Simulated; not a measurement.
# Mo: a trial structure relaxed, part 3 of 4

Aim: relax Mo from this start, C type (P6_3/mmc, No. 194), and see where it ends.

DFT PBE, scalar-relativistic, plane waves, PAW. The steps go on from the part before.

### 4 A loose first relaxation

A COD entry behind a cell of this session may itself be a prediction, so a difference from it is no test against experiment.

input.yaml reads:

```yaml
crystal:
  lattice:
    - [2.7734361386, 0.0, 0.0]
    - [-1.3867180693, 2.4018661518, 0.0]
    - [0.0, 0.0, 19.7373770776]
  atoms:
    - { symbol: Mo, position: [0.0, 0.0, 0.0651333272] }
    - { symbol: Mo, position: [0.0, 0.0, 0.5651333272] }
    - { symbol: Mo, position: [0.0, 0.0, 0.4348666728] }
    - { symbol: Mo, position: [0.0, 0.0, 0.9348666728] }
    - { symbol: Mo, position: [0.3333333333, 0.6666666667, 0.1848908446] }
    - { symbol: Mo, position: [0.6666666667, 0.3333333333, 0.6848908446] }
    - { symbol: Mo, position: [0.3333333333, 0.6666666667, 0.3151091554] }
    - { symbol: Mo, position: [0.6666666667, 0.3333333333, 0.8151091554] }
basis:
  ecutwfc: 420
kpoints:
  mp_grid: { grid: [9, 9, 1] }
hamiltonian:
  xc: pbe
scf:
  occupations: { method: gaussian, width: 0.1 }
  lower_state_search: "off"
output:
  forces: true
  stress: true
  eigenvalues: true
relax:
  adjacent_minimum: "off"
  f_tol: 0.04
  max_steps: 70
  cell: { stress_tol: 0.4 }
```

Output:

```text
Warning: RAYON_NUM_THREADS=1 ignored (pool sized by the plan → 1); use --threads N
Engine: dft, x86_64-unknown-linux-gnu
Pseudopotentials: kind: paw
Pseudopotential: Mo, paw, valence charge 14, recommended cutoff 420 eV (normal), Mo.paw
Functional definition: PBE
  parameter kappa = 0.804
  parameter beta = 0.06672455060314922
  exchange = pbe_x(kappa = kappa, mu = beta*pi^2/3)
  correlation = pbe_c(beta = beta)
Crystal: 8 atoms, lattice volume = 131.479 Å³
Basis set: ecut = 420 eV, 2561 PW (Γ), exchange–correlation on 40×40×270 points (8 copies of the dense FFT grid, shifted against one another)
Bands: 68, of which v1, the nominal top of the filled ones, is band 56 counted from 1 (55 counted from 0)
Symmetry: 24 space group operations
Space group: P63/mmc (ITA 194), of the structure as read, at distance tolerance 5.1e-5 Å
k-points: 12 of 81
Non-local potential: Mo, projectors of the file, l = 0: 3, l = 1: 2, l = 2: 2, l = 3: 1
PAW form: soft (Blöchl's): semilocal exchange-correlation on the pseudo side does not see the compensation charge
PAW one-centre angular grid: Mo, 590 points (default); XC on 64 Gauss nodes
Initial density: superposition of atomic densities (neutral atoms: chi_scale 0, normalization atom), corrected by the library's trained network
Initial wavefunctions: pseudopotential atomic-orbital guess
Functional: x = pbe(κ = 0.804, μ = 0.2195149727645171), c = pbe(β = 0.06672455060314922)
SCF iter   1: F=—  HF=-39642.392884 eV  |F-HF|=—  |Δ(HF+E_count)|=         —  Δρ=5.75e-3  dr2=4.28e-2  ethr=1.77e-3  ⟨swp⟩=4.6  Hψ=2728  notcnv=0
preconditioner: auto → Kerker (q_TF=auto, 2.656 Å⁻¹)  [metal: Δε(μ)=0.055 eV  Ē_g=3.821 eV  σ=0.100 eV  W_gap=0.30  n_scr=34 (ndim 8)  ℏωp=22.4 eV  f_vac=0.000  D(μ)=12.07/eV (n_scr^D=138)]
SCF iter   2: F=—  HF=-39642.388969 eV  |F-HF|=—  |Δ(HF+E_count)|=   3.92e-3  Δρ=3.42e-3  dr2=1.66e-2  ethr=3.82e-5  ⟨swp⟩=1.7  Hψ=993  notcnv=0
SCF iter   3: F=—  HF=-39642.385276 eV  |F-HF|=—  |Δ(HF+E_count)|=   3.69e-3  Δρ=4.31e-4  dr2=2.21e-4  ethr=1.48e-5  ⟨swp⟩=2.1  Hψ=1107  notcnv=0
SCF iter   4: F=—  HF=-39642.385249 eV  |F-HF|=—  |Δ(HF+E_count)|=   2.68e-5  Δρ=9.31e-5  dr2=8.07e-6  ethr=1.97e-7  ⟨swp⟩=2.2  Hψ=1168  notcnv=0
SCF iter   5: F=—  HF=-39642.385255 eV  |F-HF|=—  |Δ(HF+E_count)|=   5.92e-6  Δρ=1.83e-5  dr2=4.18e-7  ethr=7.20e-9  ⟨swp⟩=2.4  Hψ=1189  notcnv=0
SCF iter   6: F=-39642.385255 eV  HF=-39642.385255 eV  |F-HF|=4.90e-9  |Δ(HF+E_count)|=   2.90e-8  Δρ=3.64e-6  dr2=1.61e-8  ethr=8.93e-11  ⟨swp⟩=7.5  Hψ=3006  notcnv=0
SCF 1 converged in 6 iterations: F = -39642.385255 eV  dr2 = 1.61e-8
relax step   1: F+E_penalty+E_count = -39642.38525501 eV  Δ(F+E_penalty+E_count) = +0.000e0 eV  max|allowed force component| = 1.506e-1 eV/Å  Δτ_max = 0.0000 Å  P = +0.246 GPa  Ω = 131.479 Å³  (6 SCF iters, dr2 threshold 1.00e-7 eV, accepted)
Crystal: 8 atoms, lattice volume = 132.137 Å³
Basis set: ecut = 420 eV, 2587 PW (Γ), exchange–correlation on 40×40×270 points (8 copies of the dense FFT grid, shifted against one another)
Initial density: handed on by an earlier stage of this run
Initial wavefunctions: those handed on with the density
iter 1 solved again at ethr=3.64e-5 eV; its pass at ethr=3.10e-3 eV (dr2=4.07e-2 eV) is discarded
SCF iter   1: F=—  HF=-39642.390888 eV  |F-HF|=—  |Δ(HF+E_count)|=         —  Δρ=3.25e-3  dr2=4.12e-2  ethr=3.64e-5  ⟨swp⟩=2.2  Hψ=3112  notcnv=0
preconditioner: auto → Kerker (q_TF=auto, 2.654 Å⁻¹)  [metal: Δε(μ)=0.054 eV  Ē_g=3.808 eV  σ=0.100 eV  W_gap=0.28  n_scr=34 (ndim 8)  ℏωp=22.4 eV  f_vac=0.000  D(μ)=10.27/eV (n_scr^D=124)]
SCF iter   2: F=—  HF=-39642.388999 eV  |F-HF|=—  |Δ(HF+E_count)|=   1.89e-3  Δρ=1.81e-3  dr2=1.32e-2  ethr=3.64e-5  ⟨swp⟩=1.0  Hψ=816  notcnv=0
SCF iter   3: F=—  HF=-39642.387713 eV  |F-HF|=—  |Δ(HF+E_count)|=   1.29e-3  Δρ=2.32e-4  dr2=1.87e-4  ethr=1.18e-5  ⟨swp⟩=2.0  Hψ=998  notcnv=0
SCF iter   4: F=—  HF=-39642.387682 eV  |F-HF|=—  |Δ(HF+E_count)|=   3.13e-5  Δρ=5.80e-5  dr2=4.50e-6  ethr=1.67e-7  ⟨swp⟩=2.1  Hψ=1107  notcnv=0
iter 5 did not close the SCF: its close was put off for the readings that it lacked (scf_convergence_deferred on its scf_iter line)
SCF iter   5: F=-39642.387681 eV  HF=-39642.387682 eV  |F-HF|=9.41e-8  |Δ(HF+E_count)|=   6.11e-7  Δρ=1.19e-5  dr2=2.26e-7  ethr=4.02e-9  ⟨swp⟩=2.1  Hψ=970  notcnv=0
SCF iter   6: F=-39642.387681 eV  HF=-39642.387681 eV  |F-HF|=2.03e-9  |Δ(HF+E_count)|=   3.92e-8  Δρ=2.34e-6  dr2=6.19e-9  ethr=2.02e-10  ⟨swp⟩=5.2  Hψ=2940  notcnv=0
SCF 2 converged in 6 iterations: F = -39642.387681 eV  dr2 = 6.19e-9
relax step   2: F+E_penalty+E_count = -39642.38768148 eV  Δ(F+E_penalty+E_count) = -2.426e-3 eV  max|allowed force component| = 5.596e-2 eV/Å  Δτ_max = 0.0156 Å  P = -0.878 GPa  Ω = 132.137 Å³  energy of the carried Pulay correction = -1.645e-4 eV  (6 SCF iters, dr2 threshold 8.00e-7 eV, accepted)
Crystal: 8 atoms, lattice volume = 131.598 Å³
Basis set: ecut = 420 eV, 2575 PW (Γ), exchange–correlation on 40×40×270 points (8 copies of the dense FFT grid, shifted against one another)
iter 1 solved again at ethr=1.38e-6 eV; its pass at ethr=3.10e-3 eV (dr2=1.55e-3 eV) is discarded
SCF iter   1: F=—  HF=-39642.390221 eV  |F-HF|=—  |Δ(HF+E_count)|=         —  Δρ=8.77e-4  dr2=1.58e-3  ethr=1.38e-6  ⟨swp⟩=2.5  Hψ=3365  notcnv=0
preconditioner: auto → Kerker (q_TF=auto, 2.656 Å⁻¹)  [metal: Δε(μ)=0.078 eV  Ē_g=3.826 eV  σ=0.100 eV  W_gap=0.41  n_scr=34 (ndim 8)  ℏωp=22.4 eV  f_vac=0.000  D(μ)=10.83/eV (n_scr^D=126)]
SCF iter   2: F=—  HF=-39642.390075 eV  |F-HF|=—  |Δ(HF+E_count)|=   1.46e-4  Δρ=5.03e-4  dr2=6.05e-4  ethr=1.38e-6  ⟨swp⟩=1.0  Hψ=816  notcnv=0
SCF iter   3: F=—  HF=-39642.389974 eV  |F-HF|=—  |Δ(HF+E_count)|=   1.01e-4  Δρ=6.89e-5  dr2=1.17e-5  ethr=5.41e-7  ⟨swp⟩=2.0  Hψ=1101  notcnv=0
iter 4 did not close the SCF: its close was put off for the readings that it lacked (scf_convergence_deferred on its scf_iter line)
SCF iter   4: F=-39642.389971 eV  HF=-39642.389971 eV  |F-HF|=1.17e-7  |Δ(HF+E_count)|=   3.35e-6  Δρ=1.62e-5  dr2=2.91e-7  ethr=1.04e-8  ⟨swp⟩=2.1  Hψ=1113  notcnv=0
iter 5 did not close the SCF: its close was put off for the readings that it lacked (scf_convergence_deferred on its scf_iter line)
SCF iter   5: F=-39642.389971 eV  HF=-39642.389971 eV  |F-HF|=3.79e-9  |Δ(HF+E_count)|=   1.75e-8  Δρ=3.54e-6  dr2=1.45e-8  ethr=2.59e-10  ⟨swp⟩=2.8  Hψ=1357  notcnv=0
SCF iter   6: F=-39642.389971 eV  HF=-39642.389971 eV  |F-HF|=5.75e-10  |Δ(HF+E_count)|=   2.36e-9  Δρ=7.47e-7  dr2=1.07e-9  ethr=1.30e-11  ⟨swp⟩=2.5  Hψ=2429  notcnv=0
SCF 3 converged in 6 iterations: F = -39642.389971 eV  dr2 = 1.07e-9
relax step   3: F+E_penalty+E_count = -39642.38997088 eV  Δ(F+E_penalty+E_count) = -2.289e-3 eV  max|allowed force component| = 1.831e-2 eV/Å  Δτ_max = 0.0037 Å  P = +0.014 GPa  Ω = 131.598 Å³  energy of the carried Pulay correction = -2.989e-5 eV  (6 SCF iters, dr2 threshold 8.00e-7 eV, accepted)
Initial wavefunctions: pseudopotential atomic-orbital guess (no wavefunctions were taken with the density)
iter 1 solved again at ethr=1.59e-8 eV; its pass at ethr=3.10e-3 eV (dr2=1.78e-5 eV) is discarded
SCF iter   1: F=—  HF=-39642.389983 eV  |F-HF|=—  |Δ(HF+E_count)|=         —  Δρ=2.99e-5  dr2=3.10e-8  ethr=1.59e-8  ⟨swp⟩=3.8  Hψ=4995  notcnv=0
preconditioner: auto → Kerker (q_TF=auto, 2.656 Å⁻¹)  [metal: Δε(μ)=0.077 eV  Ē_g=3.826 eV  σ=0.100 eV  W_gap=0.40  n_scr=34 (ndim 8)  ℏωp=22.4 eV  f_vac=0.000  D(μ)=10.79/eV (n_scr^D=126)]
SCF iter   2: F=—  HF=-39642.389986 eV  |F-HF|=—  |Δ(HF+E_count)|=   2.65e-6  Δρ=1.52e-5  dr2=8.23e-9  ethr=2.77e-11  ⟨swp⟩=2.2  Hψ=1381  notcnv=0
iter 3 did not close the SCF: its close was put off for the readings that it lacked (scf_convergence_deferred on its scf_iter line)
SCF iter   3: F=-39642.389987 eV  HF=-39642.389987 eV  |F-HF|=1.46e-11  |Δ(HF+E_count)|=   6.13e-7  Δρ=3.02e-7  dr2=8.75e-11  ethr=7.35e-12  ⟨swp⟩=1.2  Hψ=819  notcnv=0
iter 4 did not close the SCF: its close was put off for the readings that it lacked (scf_convergence_deferred on its scf_iter line)
SCF iter   4: F=-39642.389987 eV  HF=-39642.389987 eV  |F-HF|=7.28e-12  |Δ(HF+E_count)|=  2.91e-11  Δρ=9.86e-8  dr2=1.98e-11  ethr=1.00e-12  ⟨swp⟩=1.0  Hψ=816  notcnv=0
iter 5 did not close the SCF: its close was put off for the readings that it lacked (scf_convergence_deferred on its scf_iter line)
SCF iter   5: F=-39642.389987 eV  HF=-39642.389987 eV  |F-HF|=7.28e-12  |Δ(HF+E_count)|=    0.00e0  Δρ=3.19e-8  dr2=1.07e-12  ethr=1.00e-12  ⟨swp⟩=1.0  Hψ=816  notcnv=0
iter 6 did not close the SCF: its close was put off for the readings that it lacked (scf_convergence_deferred on its scf_iter line)
SCF iter   6: F=-39642.389987 eV  HF=-39642.389987 eV  |F-HF|=7.28e-12  |Δ(HF+E_count)|=  7.28e-12  Δρ=9.41e-9  dr2=1.39e-13  ethr=1.00e-12  ⟨swp⟩=1.0  Hψ=816  notcnv=0
SCF iter   7: F=-39642.389987 eV  HF=-39642.389987 eV  |F-HF|=7.28e-12  |Δ(HF+E_count)|=    0.00e0  Δρ=9.58e-10  dr2=8.60e-16  ethr=1.00e-12  ⟨swp⟩=1.1  Hψ=1705  notcnv=0
SCF 4 converged in 7 iterations: F = -39642.389987 eV  dr2 = 8.60e-16
relax step   4: F+E_penalty+E_count = -39642.38998651 eV  Δ(F+E_penalty+E_count) = -1.563e-5 eV  max|allowed force component| = 1.833e-2 eV/Å  Δτ_max = 0.0000 Å  P = +0.014 GPa  Ω = 131.598 Å³  stress off target by 1.54e-1 GPa  SCF on the basis re-selected at this cell (its energy is not comparable with the rows above)  (7 SCF iters)
basis re-selected at this cell: Δ(F+E_penalty+E_count) = -1.563e-5 eV, ΔP = +0.000 GPa vs the last step (what re-selecting the basis moved, of the pressure what is left beyond the Pulay correction that the steps carried, after the strain that the cell walked since its last selection, with what the two solves' SCF thresholds leave and, on support functions, any second-order correction that the steps lacked; it is no measure of the basis error at this ecutwfc). This SCF's stress stands 1.54e-1 GPa from its target on what of the cell is left free (relax.cell.stress_tol is 4.00e-1 GPa) and its largest allowed force component is 1.83e-2 eV/Å (relax.f_tol is 4.00e-2 eV/Å): within both
SCF converged after 7 iterations
Free energy (F): -39642.389987 eV
Harris-Foulkes:  -39642.389987 eV  (|F-HF|=7.28e-12)
Internal energy: -39642.336056 eV  (E = F + TS)
E sigma→0 (E₀):  -39642.363021 eV
Entropy (-TS):   -0.053931 eV (-6.741 meV/atom)
Fermi energy:    19.740633 eV
--- Per-component energies (eV) ---
  E_band       = -553.926426
  E_kinetic    = 3530.486988
  E_local      = -6751.718624  (includes V_loc(G=0)·N_el)
  E_nonlocal   = 1151.913982
  E_hartree    = 2249.729910
  E_xc         = -1464.992628
  E_vxc        = -1828.208436  (∫ρ·V_xc dr)
  E_paw        = -25613.124528  (= ΣΔE_a)
  E_vpaw       = -1155.860478  (= ΣTr[D̂ρ^β])
  E_aug_tail   = 0.000320  (compensation charges beyond the density's cutoff)
  E_ewald      = -12744.631477
  E_smearing   = -0.053931  (= −TS)
  E_closure    = -0.000000  (closes the sum)
  Σ components = -39642.389987   (vs F -39642.389987, Δ=0.00e0)
--- Forces (eV/Å), atoms counted from 1 ---
  atom   1  Mo     0.00000000    -0.00000000    -0.01833305
  atom   2  Mo     0.00000000     0.00000000    -0.01833305
  atom   3  Mo    -0.00000000    -0.00000000     0.01833305
  atom   4  Mo    -0.00000000     0.00000000     0.01833305
  atom   5  Mo    -0.00000000     0.00000000    -0.00194652
  atom   6  Mo     0.00000000    -0.00000000    -0.00194652
  atom   7  Mo     0.00000000     0.00000000     0.00194652
  atom   8  Mo    -0.00000000    -0.00000000     0.00194652
  max |Σ_I F_I| component: 3.04e-18 eV/Å
--- Stress (GPa, compression-positive) ---
        0.097704      -0.000000       0.000000
        0.000000       0.097704       0.000000
        0.000000       0.000000      -0.154065
  P = ⅓ Tr σ = 0.0138 GPa (0.138 kbar)
--- Band table (eV; the first three rows and the last of 12) ---
  k-point 0: bands = ["-41.2229", "-41.1952", "-41.1903", "-41.1297", "-41.1057", "-41.0429", "-41.0402", "-41.0103", "-16.0086", "-15.8271", "-15.8078", "-15.4402", "-15.1899", "-14.7996", "-14.7782", "-14.5856", "-14.5856", "-14.5739", "-14.5678", "-14.5678", "-14.5617", "-14.5617", "-14.5204", "-14.5204", "-14.5064", "-14.5064", "-14.4623", "-14.4623", "-14.4611", "-14.4611", "-14.4404", "-14.4404", "12.9133", "13.4192", "13.4319", "14.3220", "14.6130", "15.1251", "15.1370", "15.5514", "16.7643", "16.9411", "17.1037", "17.1045", "18.8706", "18.8706", "18.9481", "18.9481", "18.9598", "18.9598", "19.0016", "19.1021", "19.1021", "19.2537", "19.2537", "19.3642", "19.3642", "19.4138", "19.4171", "19.4371", "19.4371", "19.4859", "19.4859", "20.1484", "20.8346", "20.8346", "21.1101", "21.1101"]
  k-point 1: bands = ["-41.1985", "-41.1718", "-41.1669", "-41.1101", "-41.0818", "-41.0228", "-41.0202", "-40.9913", "-15.9714", "-15.7972", "-15.7780", "-15.4362", "-15.1625", "-14.8197", "-14.8024", "-14.7271", "-14.6886", "-14.6834", "-14.6684", "-14.6626", "-14.6234", "-14.6040", "-14.6032", "-14.6029", "-14.5981", "-14.5767", "-14.5499", "-14.5485", "-14.5433", "-14.4923", "-14.4912", "-14.4689", "13.3633", "13.8565", "13.8678", "14.7524", "15.0226", "15.5243", "15.5369", "16.0101", "16.7615", "16.9400", "17.2293", "17.2420", "18.3691", "18.3841", "18.4200", "18.5366", "18.5528", "18.8548", "18.9173", "18.9816", "18.9831", "19.1335", "19.2405", "19.2775", "19.3405", "19.3709", "19.3802", "19.4840", "19.6307", "19.6843", "19.7883", "19.8640", "20.6299", "20.7060", "20.9924", "21.0070"]
  k-point 2: bands = ["-41.1354", "-41.1117", "-41.1068", "-41.0609", "-41.0198", "-40.9719", "-40.9694", "-40.9436", "-15.8752", "-15.7241", "-15.7056", "-15.4457", "-15.1360", "-15.1130", "-15.1120", "-15.0560", "-15.0327", "-15.0169", "-14.9469", "-14.9442", "-14.8696", "-14.7322", "-14.7164", "-14.7128", "-14.6940", "-14.6883", "-14.6339", "-14.6256", "-14.5681", "-14.5674", "-14.5530", "-14.5419", "14.4416", "14.8347", "14.8419", "15.4613", "15.7765", "16.1237", "16.1683", "16.3936", "16.6186", "16.7042", "16.9406", "16.9925", "17.3778", "17.7943", "17.9095", "17.9750", "18.0261", "18.1261", "18.2721", "18.6848", "18.8663", "19.3551", "19.3753", "19.7737", "19.7861", "20.0811", "20.0859", "20.3777", "20.5201", "20.5248", "20.6076", "20.6434", "20.8387", "20.9029", "20.9523", "21.1295"]
  k-point 11: bands = ["-40.9633", "-40.9633", "-40.9584", "-40.9584", "-40.8490", "-40.8490", "-40.8466", "-40.8466", "-15.6118", "-15.5891", "-15.5891", "-15.5830", "-15.4578", "-15.4578", "-15.4455", "-15.4455", "-15.4349", "-15.3582", "-15.3582", "-15.3350", "-15.3089", "-15.3089", "-15.2858", "-15.2275", "-15.2275", "-15.2216", "-15.2216", "-15.2084", "-14.6719", "-14.6719", "-14.6550", "-14.6488", "15.9908", "15.9908", "16.3674", "16.3845", "16.3845", "16.6962", "16.6962", "16.7002", "16.9075", "17.3321", "17.3321", "17.3399", "17.3399", "17.4056", "17.6149", "17.6149", "17.8670", "17.8705", "17.8705", "17.8912", "19.8161", "19.8161", "19.8486", "19.8486", "19.9106", "19.9559", "19.9559", "20.1751", "20.1847", "20.1928", "20.1928", "20.8189", "20.9976", "20.9976", "21.6102", "21.6102"]
--- Relaxed structure (3 steps of the walk, 3 accepted, 1 SCFs on fresh bases) ---
  F+E_penalty+E_count = -39642.38998651 eV   max|allowed force component| = 1.833e-2 eV/Å   (the final SCF, on the basis selected at the relaxed cell)
  cell:  # Å, volume = 131.5983 Å³
    - [2.7718512039016225, 0.0, 0.0]
    - [-1.3859256019508113, 2.400493558089285, 0.0]
    - [0.0, 0.0, 19.77788385531638]
  atoms:
    - { symbol: Mo, position: [3.799310282565794e-35, 8.352576282817898e-36, 0.06453045975514361] }
    - { symbol: Mo, position: [-1.6774087843349964e-35, -3.1739789874708015e-35, 0.5645304597551437] }
    - { symbol: Mo, position: [2.328614113132906e-35, -3.8421850900962336e-35, 0.4354695402448564] }
    - { symbol: Mo, position: [5.687204709530036e-35, -9.856040013725121e-35, 0.9354695402448564] }
    - { symbol: Mo, position: [0.3333333333333333, 0.6666666666666667, 0.1850744535073674] }
    - { symbol: Mo, position: [0.6666666666666667, 0.3333333333333333, 0.6850744535073676] }
    - { symbol: Mo, position: [0.3333333333333333, 0.6666666666666667, 0.31492554649263255] }
    - { symbol: Mo, position: [0.6666666666666667, 0.3333333333333333, 0.8149255464926327] }
```

It took 24 s on 1 thread of an x86-64 CPU, shared host; peak memory 0.53 GiB.

The steps of the relaxation:

| step | energy from step 1 (eV/cell) | largest force component (eV/Å) | pressure (GPa) | volume (Å³) |
| --- | --- | --- | --- | --- |
| 1 | 0.0000 | 0.1506 | 0.25 | 131.48 |
| 2 | -0.0024 | 0.0560 | -0.88 | 132.14 |
| 3 | -0.0047 | 0.0183 | 0.01 | 131.60 |
| 4 | -0.0047 | 0.0183 | 0.01 | 131.60 |

Step 1 is the start. Step 4 repeats the geometry before it on a plane-wave basis chosen anew for that cell, so its energy need not be comparable with the rows above.

|  | before | after | change |
| --- | --- | --- | --- |
| a (Å) | 2.773 | 2.772 | -0.1 % |
| b (Å) | 2.773 | 2.772 | -0.1 % |
| c (Å) | 19.737 | 19.778 | +0.2 % |
| volume (Å³/atom) | 16.43 | 16.45 | +0.1 % |
| shortest distance (Å) | 2.570 | 2.553 | -0.7 % |
| space group (0.01 Å) | P6_3/mmc | P6_3/mmc | same |

Forces and stress were held to the start's 24 operations: a distortion of lower symmetry was not tested.

(Continued in part 4 of 4.)
